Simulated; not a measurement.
**ZrBr: stress in a strained cell**

Aim: deform ZrBr (zz strain of -1 %) and compute stress, forces and field gradients with LAPW, PAW and all-electron datasets made for the crystal.

Program: an electronic-structure code. Level of theory: DFT LDA, scalar-relativistic. These are calculated values, not measurements.

### 1 Starting point

It takes space group R-3m (No. 166, trigonal). Conventional cell: a = 3.503 Å, b = 3.503 Å, c = 28.071 Å, α = 90.00°, β = 90.00°, γ = 120.00°. Zr (site symmetry 3m) has 3 Br at 2.74 Å and 3 Zr at 3.13 Å in its first shell of neighbours. Around Br (site symmetry 3m) lie 3 Zr at 2.74 Å.

As a file:

```
Zr Br
1.0
     1.75155    1.01126    9.35700
    -1.75155    1.01126    9.35700
     0.00000   -2.02252    9.35700
Zr Br
2 2
Direct
  0.20920 0.20920 0.20920
  0.79080 0.79080 0.79080
  0.39170 0.39170 0.39170
  0.60830 0.60830 0.60830
```

Atoms are numbered in the order of the input: Zr1, Zr2, Br3, Br4.

### 2 The deformed structure

Space group R-3m before, R-3m after.

### 3 LAPW, all electrons

input.yaml

```yaml
crystal:
  lattice:
    - [1.7515513874, 1.011258665, 9.26343]
    - [-1.7515513874, 1.011258665, 9.26343]
    - [0.0, -2.02251733, 9.26343]
  atoms:
    - { symbol: Zr, position: [0.2092, 0.2092, 0.2092] }
    - { symbol: Zr, position: [0.7908, 0.7908, 0.7908] }
    - { symbol: Br, position: [0.3917, 0.3917, 0.3917] }
    - { symbol: Br, position: [0.6083, 0.6083, 0.6083] }
kpoints:
  mp_grid: { grid: [10, 10, 10] }
  band_path:
    path:
      - [0.0, 0.0, 0.0]
      - [0.5, 0.5, 0.5]
      - [0.8253884119, 0.1746115881, 0.5]
      - [0.5, -0.1746115881, 0.1746115881]
      - [0.5, 0.0, 0.0]
      - [0.0, 0.0, 0.0]
      - [0.337305794, -0.337305794, 0.0]
      - [0.662694206, 0.0, 0.337305794]
      - [0.5, 0.0, 0.5]
    npoints: 5
scf:
  occupations: { method: fermi_dirac, width: 0.02 }
hamiltonian:
  xc: lda
  pseudopotentials: { kind: all_electron, lapw: { basis_error: 0.0005 } }
output:
  forces: true
  stress: true
  eigenvalues: true
```

Started as:

```bash
$ dft run input.yaml --threads 1 --pin off --max-ram 4096MiB --backend cpu --events-out ev --progress --plain --runs-dir out
```

The log of the run, shortened:

```text
LAPW: plane waves up to 7.929 Å⁻¹, error target 5.0e-4 eV per atom; small_component_spin mean_spin; Br in spheres of 1.343 Å, 25 of its electrons in bands, Dirac shells []; Zr in spheres of 1.383 Å, 30 of its electrons in bands, Dirac shells []
[...]
Pseudopotentials: kind: all_electron
Pseudopotential: Zr, LAPW, valence charge 30, Koelling and Harmon's equation, gaussian nucleus
Pseudopotential: Br, LAPW, valence charge 25, Koelling and Harmon's equation, gaussian nucleus
Functional definition: SPW92
[...]
Crystal: 4 atoms, lattice volume = 98.448 Å³
Basis set: ecut = 239.55029388511153 eV, 845 PW (Γ), FFT grids on a1−a3, a2−a3, a3, exchange–correlation at level 2
Bands: 66, of which v1, the nominal top of the filled ones, is band 55 counted from 1 (54 counted from 0)
Symmetry: 12 space group operations
Space group: R-3m (ITA 166), of the structure as read, at distance tolerance 4.6e-5 Å
k-points: 116 of 1000
[...]
SCF iter   1: F=—  HF=-337319.204379 eV  |F-HF|=—  |Δ(HF+E_count)|=         —  Δρ=2.92e-2  dr2=7.57e0  ethr=6.88e-3  ⟨swp⟩=2.0  Hψ=45474  notcnv=0
[...]
the basis was enlarged: its passes take 510.5 KiB over the memory plan, 1 of 1 planned eigensolver slots
[...]
SCF iter   9: F=-337317.821461 eV  HF=-337317.821461 eV  |F-HF|=5.30e-8  |Δ(HF+E_count)|=   9.06e-8  Δρ=5.93e-6  dr2=5.61e-8  ethr=3.60e-10  ⟨swp⟩=2.4  Hψ=22908  notcnv=0
[...]
NSCF: frozen V_eff on 41 k-points
SCF converged after 9 iterations
Free energy (F): -337317.821461 eV
[...]
E sigma→0 (E₀):  -337317.820712 eV
Entropy (-TS):   -0.001498 eV (-0.375 meV/atom)
Fermi energy:    12.350165 eV
[...]
--- Forces (eV/Å), atoms counted from 1 ---
  atom   1  Zr     0.00000000     0.00000000    -0.46502141
  atom   2  Zr     0.00000000    -0.00000000     0.46502141
  atom   3  Br     0.00000000     0.00000000    -0.03250304
  atom   4  Br     0.00000000    -0.00000000     0.03250304
[...]
--- Stress (GPa, compression-positive) ---
       -2.664974       0.000000       0.000000
        0.000000      -2.664974      -0.000000
        0.000000      -0.000000      -1.804087
  P = ⅓ Tr σ = -2.3780 GPa (-23.780 kbar)
--- Band table (eV; the first three rows and the last of 116) ---
[...]
```

Wall time 3.5 min (1 thread of Arm Neoverse V1, shared host); peak memory 1.2 GiB.

In short: pressure -2.38 GPa; no gap; largest force 0.465 eV/Å.

### 4 PAW with frozen cores

input.yaml

```yaml
crystal:
  lattice:
    - [1.7515513874, 1.011258665, 9.26343]
    - [-1.7515513874, 1.011258665, 9.26343]
    - [0.0, -2.02251733, 9.26343]
  atoms:
    - { symbol: Zr, position: [0.2092, 0.2092, 0.2092] }
    - { symbol: Zr, position: [0.7908, 0.7908, 0.7908] }
    - { symbol: Br, position: [0.3917, 0.3917, 0.3917] }
    - { symbol: Br, position: [0.6083, 0.6083, 0.6083] }
kpoints:
  mp_grid: { grid: [10, 10, 10] }
scf:
  occupations: { method: fermi_dirac, width: 0.02 }
hamiltonian:
  xc: lda
  pseudopotentials: { kind: paw }
output:
  forces: true
  stress: true
  eigenvalues: true
  efg: { contact_densities: true }
  write_density: true
  write_potential: true
  elf: true
  volumetric_format: npy
```

Started as:

```bash
$ dft run input.yaml --threads 1 --pin off --max-ram 4096MiB --backend cpu --events-out ev --progress --plain --runs-dir out
```

The log of the run:

```text
basis.fft_grid_basis auto: the FFT boxes are laid along the combinations [[1, -1, 0], [0, 1, 0], [0, -1, 1]] of the cell's own vectors, 3.503, 9.482 and 3.503 Å long. The dense box has 24×64×24 points. Along the cell's own vectors, as sized, it would have 64×64×64, 7.11 times as many. Of the 12 symmetry operations that the crystal satisfies within crystal.symmetry.tolerance (time reversal apart; of a slab, those that keep its plane) the dense box along the cell's own vectors carries 12, and the one as laid loses 8 of those. basis.fft_grid_basis: typed keeps the cell's own vectors: state it where this run's energies or levels are differenced outside the engine with another run's, or held beside a run that keeps those vectors. Those combinations have planes normal to reciprocal vector 3, as the cell's own vectors have. Each planar average written beside output.write_density, output.write_potential has a row for each plane of the box: 24. The volumetric files lie along those combinations, not along the cell's own vectors: a cube or XSF file states them, and fields.json those of NumPy files.
Zr: output.efg is read without spin–orbit coupling, which moves field gradients at and beside such atoms by some per cent and up to a factor of two; PAW files take it under magnetization.noncollinear and magnetization.spin_orbit
Engine: dft
Pseudopotentials: kind: paw
Pseudopotential: Zr, paw, valence charge 12, recommended cutoff 420 eV (normal)
Pseudopotential: Br, paw, valence charge 7, recommended cutoff 420 eV (normal)
[... 1 set-up line as earlier in the session ...]
  exchange = slater_x
  correlation = pw_c
Crystal: 4 atoms, lattice volume = 98.448 Å³
Basis set: ecut = 420 eV, 1909 PW (Γ), FFT grids on a1−a2, a2, −a2+a3
Bands: 23, of which v1, the nominal top of the filled ones, is band 19 counted from 1 (18 counted from 0)
[... 2 set-up lines as earlier in the session ...]
k-points: 116 of 1000
Non-local potential: Zr, projectors of the file, l = 0: 3, l = 1: 2, l = 2: 2, l = 3: 2
Non-local potential: Br, projectors of the file, l = 0: 2, l = 1: 2, l = 2: 2
PAW form: soft (Blöchl's): semilocal exchange-correlation on the pseudo side does not see the compensation charge
PAW frozen core: Zr, regenerated for the run's functional, and the local potential with it (the file was generated under x = pbe(κ = 0.804, μ = 0.2195149727645171), c = pbe(β = 0.06672455060314922))
PAW frozen core: Br, regenerated for the run's functional, and the local potential with it (the file was generated under x = pbe(κ = 0.804, μ = 0.2195149727645171), c = pbe(β = 0.06672455060314922))
PAW one-centre angular grid: Zr, 590 points (default); XC on 64 Gauss nodes
PAW one-centre angular grid: Br, 110 points (default); XC on 64 Gauss nodes
Initial density: superposition of atomic densities (neutral atoms: chi_scale 0, normalization atom), corrected by the library's trained network
Initial wavefunctions: pseudopotential atomic-orbital guess
Functional: x = slater, c = lda
SCF iter   1: F=—  HF=-13546.812828 eV  |F-HF|=—  |Δ(HF+E_count)|=         —  Δρ=5.45e-3  dr2=1.17e-2  ethr=1.77e-3  ⟨swp⟩=6.5  Hψ=13495  notcnv=0
preconditioner: auto → LDOS  [metal: Δε(μ)=0.049 eV  Ē_g=7.664 eV  σ=0.020 eV  W_gap=0.43  n_scr=24 (ndim 8)  ℏωp=17.6 eV  f_vac=0.020  D(μ)=1.06/eV (n_scr^D=4)  β→1.0]
SCF iter   2: F=—  HF=-13546.814415 eV  |F-HF|=—  |Δ(HF+E_count)|=   1.59e-3  Δρ=1.10e-3  dr2=2.58e-3  ethr=3.08e-5  ⟨swp⟩=2.1  Hψ=6279  notcnv=0
SCF iter   3: F=—  HF=-13546.814388 eV  |F-HF|=—  |Δ(HF+E_count)|=   2.74e-5  Δρ=7.95e-4  dr2=3.21e-3  ethr=6.79e-6  ⟨swp⟩=2.1  Hψ=4460  notcnv=0
SCF iter   4: F=—  HF=-13546.813895 eV  |F-HF|=—  |Δ(HF+E_count)|=   4.93e-4  Δρ=3.33e-4  dr2=2.99e-4  ethr=6.79e-6  ⟨swp⟩=2.0  Hψ=3381  notcnv=0
SCF iter   5: F=—  HF=-13546.813833 eV  |F-HF|=—  |Δ(HF+E_count)|=   6.22e-5  Δρ=8.78e-5  dr2=2.53e-5  ethr=7.86e-7  ⟨swp⟩=2.2  Hψ=3648  notcnv=0
SCF iter   6: F=—  HF=-13546.813828 eV  |F-HF|=—  |Δ(HF+E_count)|=   5.16e-6  Δρ=1.70e-5  dr2=6.36e-7  ethr=6.65e-8  ⟨swp⟩=2.0  Hψ=3449  notcnv=0
SCF iter   7: F=-13546.813828 eV  HF=-13546.813828 eV  |F-HF|=1.29e-9  |Δ(HF+E_count)|=   7.05e-8  Δρ=2.00e-6  dr2=3.42e-9  ethr=2.63e-10  ⟨swp⟩=11.4  Hψ=21624  notcnv=0
SCF 1 converged in 7 iterations: F = -13546.813828 eV  dr2 = 3.42e-9
SCF converged after 7 iterations
Free energy (F): -13546.813828 eV
Harris-Foulkes:  -13546.813828 eV  (|F-HF|=1.29e-9)
Internal energy: -13546.812319 eV  (E = F + TS)
E sigma→0 (E₀):  -13546.813073 eV
Entropy (-TS):   -0.001508 eV (-0.377 meV/atom)
Fermi energy:    10.219998 eV
--- Per-component energies (eV) ---
  E_band       = -278.486925
  E_kinetic    = 934.952858
  E_local      = -2460.767741  (includes V_loc(G=0)·N_el)
  E_nonlocal   = 311.819295
  E_hartree    = 859.385776
  E_xc         = -844.151102
  E_vxc        = -591.874881  (∫ρ·V_xc dr)
  E_paw        = -10019.795592  (= ΣΔE_a)
  E_vpaw       = -191.390034  (= ΣTr[D̂ρ^β])
  E_aug_tail   = 0.000044  (compensation charges beyond the density's cutoff)
  E_ewald      = -2329.409682
  E_core_change = 1.153824  (= ΣΔE_core)
  E_smearing   = -0.001508  (= −TS)
  E_closure    = -0.000000  (closes the sum)
  Σ components = -13546.813828   (vs F -13546.813828, Δ=0.00e0)
--- Forces (eV/Å), atoms counted from 1 ---
  atom   1  Zr     0.00000000    -0.00000000    -0.46486976
  atom   2  Zr     0.00000000     0.00000000     0.46486976
  atom   3  Br     0.00000000     0.00000000    -0.03103990
  atom   4  Br     0.00000000    -0.00000000     0.03103990
  max |Σ_I F_I| component: 5.20e-17 eV/Å
--- Stress (GPa, compression-positive) ---
       -2.679982       0.000000       0.000000
        0.000000      -2.679982      -0.000000
        0.000000      -0.000000      -1.819184
  P = ⅓ Tr σ = -2.3930 GPa (-23.930 kbar)
--- PAW observables at the nuclei: V_zz in 10²¹ V/m², potentials from the cell's mean, atoms counted from 1 ---
  atom   1  Zr V_zz =    -1.395830   η = 0.0000   by run symmetry: allowed
            electrostatic potential = -5924.582819 V   contact ρ = 488378.823454 e/Å³
  atom   2  Zr V_zz =    -1.395830   η = 0.0000   by run symmetry: allowed
            electrostatic potential = -5924.582819 V   contact ρ = 488378.823454 e/Å³
  atom   3  Br V_zz =    +2.154163   η = 0.0000   by run symmetry: allowed
            electrostatic potential = -4910.831395 V   contact ρ = 291865.700376 e/Å³
  atom   4  Br V_zz =    +2.154163   η = 0.0000   by run symmetry: allowed
            electrostatic potential = -4910.831395 V   contact ρ = 291865.700376 e/Å³
--- Band table (eV; the first three rows and the last of 116) ---
  k-point 0: bands = ["-39.1408", "-39.0470", "-17.5456", "-17.0585", "-17.0354", "-17.0354", "-16.9194", "-16.9194", "-7.3071", "-7.0771", "3.2543", "4.6142", "6.4328", "6.4328", "6.6125", "6.6125", "7.6557", "8.8627", "10.4624", "10.4624", "10.8468", "11.1225", "11.1225"]
  k-point 1: bands = ["-39.1357", "-39.0460", "-17.5310", "-17.1312", "-17.0469", "-16.9995", "-16.9514", "-16.9233", "-7.2455", "-7.0292", "3.3890", "4.6901", "6.0031", "6.0716", "6.3538", "6.5499", "7.8996", "8.7947", "10.1746", "10.4843", "10.9446", "11.2410", "11.2494"]
  k-point 2: bands = ["-39.1219", "-39.0438", "-17.4946", "-17.2392", "-17.0759", "-17.0415", "-16.9775", "-16.9345", "-7.0796", "-6.9000", "3.7317", "4.8399", "5.0357", "5.1696", "6.1653", "6.3630", "8.1640", "8.6837", "9.6713", "10.6633", "10.8261", "11.5722", "11.6015"]
  k-point 115: bands = ["-39.1408", "-39.0470", "-17.5454", "-17.0587", "-17.0354", "-17.0354", "-16.9194", "-16.9194", "-7.2769", "-7.1093", "3.5522", "4.1381", "6.5031", "6.5031", "6.5376", "6.5376", "8.3741", "8.3872", "10.4402", "10.4402", "10.8578", "11.1618", "11.1618"]
```

It took 24 s on 1 thread of Arm Neoverse V1, shared host; peak memory 0.52 GiB.

This run gives: pressure -2.39 GPa; no gap; largest force 0.465 eV/Å; Vzz Zr1 -1.40 (η = 0.00), Br3 2.15 (η = 0.00) (10²¹ V/m²).

The fields are shown in the conventional cell of this run's space group, carried over from its grid by interpolation.

Density in a lattice plane of the grid's cell (edges 3.50 and 27.79 Å, at 0.000 of the third edge), which holds Zr and Br.

Ten even steps from '0' (0.01 e/Å³) to '9' (3.79 e/Å³):
```
000100
000000
000000
970007
000000
000000
000000
030003
000100
000000
000100
030003
000000
000000
000000
970007
000000
000000
000100
000000
```
Columns run along the first of these edges and rows up along the second, over one cell in 6 and 20 even steps from the bottom left corner. Atoms in the plane (fractional): Zr at (0.00, 0.21), Zr at (0.00, 0.79), Br at (0.00, 0.39), Br at (0.00, 0.61).

ELF in the same plane.

Values, 12 rows by 6 columns:
```
0.08 0.15 0.47 0.61 0.47 0.15
0.26 0.22 0.33 0.38 0.33 0.22
0.22 0.12 0.47 0.66 0.47 0.12
0.27 0.12 0.03 0.04 0.03 0.12
0.72 0.84 0.47 0.07 0.47 0.84
0.63 0.58 0.34 0.20 0.34 0.58
0.72 0.84 0.47 0.07 0.47 0.84
0.27 0.12 0.03 0.04 0.03 0.12
0.22 0.12 0.47 0.66 0.47 0.12
0.26 0.22 0.33 0.38 0.33 0.22
0.08 0.15 0.47 0.61 0.47 0.15
0.00 0.01 0.02 0.03 0.02 0.01
```
Columns run along the first of these edges and rows up along the second, over one cell in 6 and 12 even steps from the bottom left corner. Atoms in the plane (fractional): Zr at (0.00, 0.21), Zr at (0.00, 0.79), Br at (0.00, 0.39), Br at (0.00, 0.61).

Both are smooth fields of the valence electrons: close to the nuclei they are not physical.

The highest ELF values outside the cores: 0.91 beside Br, off the lines to its neighbours, 0.8 Å from Br; 0.89 on the Br–Zr line, 0.9 Å from Br; 0.89 in the shell around Br, 0.9 Å from Br.

### 5 All-electron PAW on datasets made for the crystal

input.yaml, as its differences from that of step 4:

```diff
@@ -16,3 +16,3 @@
   xc: lda
-  pseudopotentials: { kind: paw }
+  pseudopotentials: { kind: all_electron, datasets: crystal }
 output:
@@ -22,5 +22 @@
   efg: { contact_densities: true }
-  write_density: true
-  write_potential: true
-  elf: true
-  volumetric_format: npy
```

Started as:

```bash
$ dft run input.yaml --threads 1 --pin off --max-ram 4096MiB --backend cpu --events-out ev --progress --plain --runs-dir out
```

The log of the run, shortened:

```text
[...]
band count auto-derived: 29 (N_el = 38.0; filled up to band 19; 23 by the electrons, moments and atoms)
Zr: output.efg is read without spin–orbit coupling, which moves field gradients at and beside such atoms by some per cent and up to a factor of two; PAW files take it under magnetization.noncollinear and magnetization.spin_orbit
[...]
[... 1 set-up line as earlier in the session ...]
Pseudopotential: Zr, paw, valence charge 12, recommended cutoff 220 eV (normal), Koelling and Harmon's equation, gaussian nucleus
Pseudopotential: Br, paw, valence charge 17, recommended cutoff 220 eV (normal), Koelling and Harmon's equation, gaussian nucleus
[... 1 set-up line as earlier in the session ...]
[...]
Crystal: 4 atoms, lattice volume = 98.448 Å³
Basis set: ecut = 220 eV, 743 PW (Γ), FFT grids on a1−a3, a2−a3, a3
Bands: 29, of which v1, the nominal top of the filled ones, is band 19 counted from 1 (18 counted from 0)
[...]
        0.000000      -2.665194      -0.000000
        0.000000      -0.000000      -1.803454
  P = ⅓ Tr σ = -2.3779 GPa (-23.779 kbar)
  It holds what live shells' own plane waves past their cutoff add
--- PAW observables at the nuclei: V_zz in 10²¹ V/m², potentials from the cell's mean, atoms counted from 1 ---
  atom   1  Zr V_zz =    -1.399760   η = 0.0000   by run symmetry: allowed
            electrostatic potential = -5920.506587 V   contact ρ = 488435.697940 e/Å³
  atom   2  Zr V_zz =    -1.399760   η = 0.0000   by run symmetry: allowed
            electrostatic potential = -5920.506587 V   contact ρ = 488435.697940 e/Å³
  atom   3  Br V_zz =    +2.136807   η = 0.0000   by run symmetry: allowed
            electrostatic potential = -4906.699970 V   contact ρ = 291934.375153 e/Å³
  atom   4  Br V_zz =    +2.136807   η = 0.0000   by run symmetry: allowed
            electrostatic potential = -4906.699970 V   contact ρ = 291934.375153 e/Å³
--- Band table (eV; the first three rows and the last of 116) ---
[... band rows left out ...]
[...]
```

It took 48 s on 1 thread of Arm Neoverse V1, shared host; peak memory 1 GiB.

In short: pressure -2.38 GPa; no gap; largest force 0.465 eV/Å; Vzz Zr1 -1.40 (η = 0.00), Br3 2.14 (η = 0.00) (10²¹ V/m²).

### 6 Stress and forces compared

Stress (GPa, compression positive):

```tsv
method	xx	yy	zz	yz	xz	xy
LAPW	-2.66	-2.66	-1.80	0.00	0.00	0.00
PAW	-2.68	-2.68	-1.82	0.00	0.00	0.00
crystal datasets	-2.67	-2.67	-1.80	0.00	0.00	0.00
```

Forces (eV/Å):

```tsv
atom	LAPW x	LAPW y	LAPW z	PAW x	PAW y	PAW z	crystal datasets x	crystal datasets y	crystal datasets z
Zr1	0.000	0.000	-0.465	0.000	0.000	-0.465	0.000	0.000	-0.465
Zr2	0.000	0.000	0.465	0.000	0.000	0.465	0.000	0.000	0.465
Br3	0.000	0.000	-0.033	0.000	0.000	-0.031	0.000	0.000	-0.033
Br4	0.000	0.000	0.033	0.000	0.000	0.031	0.000	0.000	0.033
```

| method | pressure (GPa) | largest force (eV/Å) | Vzz Zr1 (10²¹ V/m²) | Vzz Br3 (10²¹ V/m²) | SCF cycles, by the record's count |
| --- | --- | --- | --- | --- | --- |
| LAPW | -2.38 | 0.465 | – | – | 9 |
| PAW | -2.39 | 0.465 | -1.40 | 2.15 | 7 |
| crystal datasets | -2.38 | 0.465 | -1.40 | 2.14 | 10 |

### 7 Summary of results

```
                                 quantity                                              value
                                 pressure  LAPW -2.38, PAW -2.39, crystal datasets -2.38 GPa
largest shear or deviatoric stress (LAPW)                                           0.57 GPa
```

What this shows: The largest part of the stress beyond the pressure is 0.57 GPa in size, in the zz component; the atoms are carried along and not relaxed. No run of the undeformed cell stands beside it, so pressure and stress hold what the given cell had before the change, as far as its symmetry allows. PAW: stress within 0.02 GPa of LAPW, forces within 2 meV/Å. Crystal datasets: stress within 0.01 GPa of LAPW, forces within 1 meV/Å.
